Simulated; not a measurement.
**TiOs: what a guessed cell relaxes into**

Where does this trial cell of TiOs go when cell and atoms are let free?

Program: an electronic-structure code. Level of theory: DFT PBE, scalar-relativistic, plane waves, PAW. These are calculated values, not measurements.

1 further run of the same task is left out (it didn't finish).

## Step 1: The system as given

It takes space group P3m1 (No. 156, trigonal). The conventional cell has a = 4.362 Å, b = 4.362 Å, c = 15.000 Å, α = 90.00°, β = 90.00°, γ = 120.00°. Around Ti (site symmetry 3m) lie 3 Os at 2.67 Å. Os (site symmetry 3m) has 3 Ti at 2.67 Å as nearest neighbours.

Structure file:

```xyz
2
Lattice="4.3623 0.0000 0.0000 -2.1812 3.7779 0.0000 0.0000 0.0000 15.0000" Properties=species:S:1:pos:R:3 pbc="T T F"
Ti    2.1812    1.2593    7.9452
Os    0.0000    0.0000    7.0548
```

Recipe of the guess: thin slice cut from a crystal along (111). 

It is a sheet, periodic along a and b, with vacuum along c; volumes and pressures of the box carry no meaning, and space groups named for it are those of the box.

## Step 2: The guess as it stands, on a coarse mesh

input.yaml

```yaml
crystal:
  lattice:
    - [4.36233, 0.0, 0.0]
    - [-2.181165, 3.777889, 0.0]
    - [0.0, 0.0, 15.0]
  atoms:
    - { symbol: Ti, position: [0.66666667, 0.33333333, 0.5296819] }
    - { symbol: Os, position: [0.0, 0.0, 0.4703181] }
  periodic: [true, true, false]
basis:
  ecutwfc: 420
kpoints:
  mp_grid: { grid: [6, 6, 1] }
hamiltonian:
  xc: pbe
scf:
  occupations: { method: gaussian, width: 0.1 }
  lower_state_search: "off"
output:
  forces: true
  stress: true
  eigenvalues: true
```

The run is started by

```
$ dft run input.yaml --threads 1 --pin off --max-ram 2560MiB --backend cpu --events-out ev --progress --plain --runs-dir out
```

The program printed (excerpt; [...] marks lines left out):

```text
[...]
SCF converged after 12 iterations
Free energy (F): -13879.067473 eV
[...]
E sigma→0 (E₀):  -13879.067453 eV
Entropy (-TS):   -0.000041 eV (-0.020 meV/atom)
Fermi energy:    -4.000877 eV
[...]
--- Forces (eV/Å), atoms counted from 1 ---
  atom   1  Ti     0.00000000    -0.00000000    -1.58275760
  atom   2  Os     0.00000000     0.00000000     1.58276416
[...]
--- 2D stress c σ (N/m, compression-positive) ---
       -9.044291      -0.000000      -0.000000
       -0.000000      -9.044291      -0.000000
        0.000000       0.000000       0.000000
  P = ½ c Tr σ = -9.0443 N/m
--- Band table (eV; the first three rows and the last of 7) ---
  k-point 0: bands = ["-88.3753", "-61.1603", "-47.8454", "-47.8454", "-47.8215", "-37.6191", "-37.2863", "-37.2863", "-7.6790", "-5.0601", "-5.0601", "-4.7390", "-4.7390", "-4.4525", "-3.5011", "-3.0272", "-2.4271", "-2.4271"]
[...]
```

It took 7.4 s on 1 thread of Intel Xeon Platinum 8259CL at 2.50GHz (Skylake/Cascade Lake), shared host; peak memory 0.53 GiB.

The probe gives largest force 1.58 eV/Å, gap on this mesh 0.47 eV. A guess like this is first relaxed loosely on the coarse mesh.

(Part 1 of 3 ends here.)
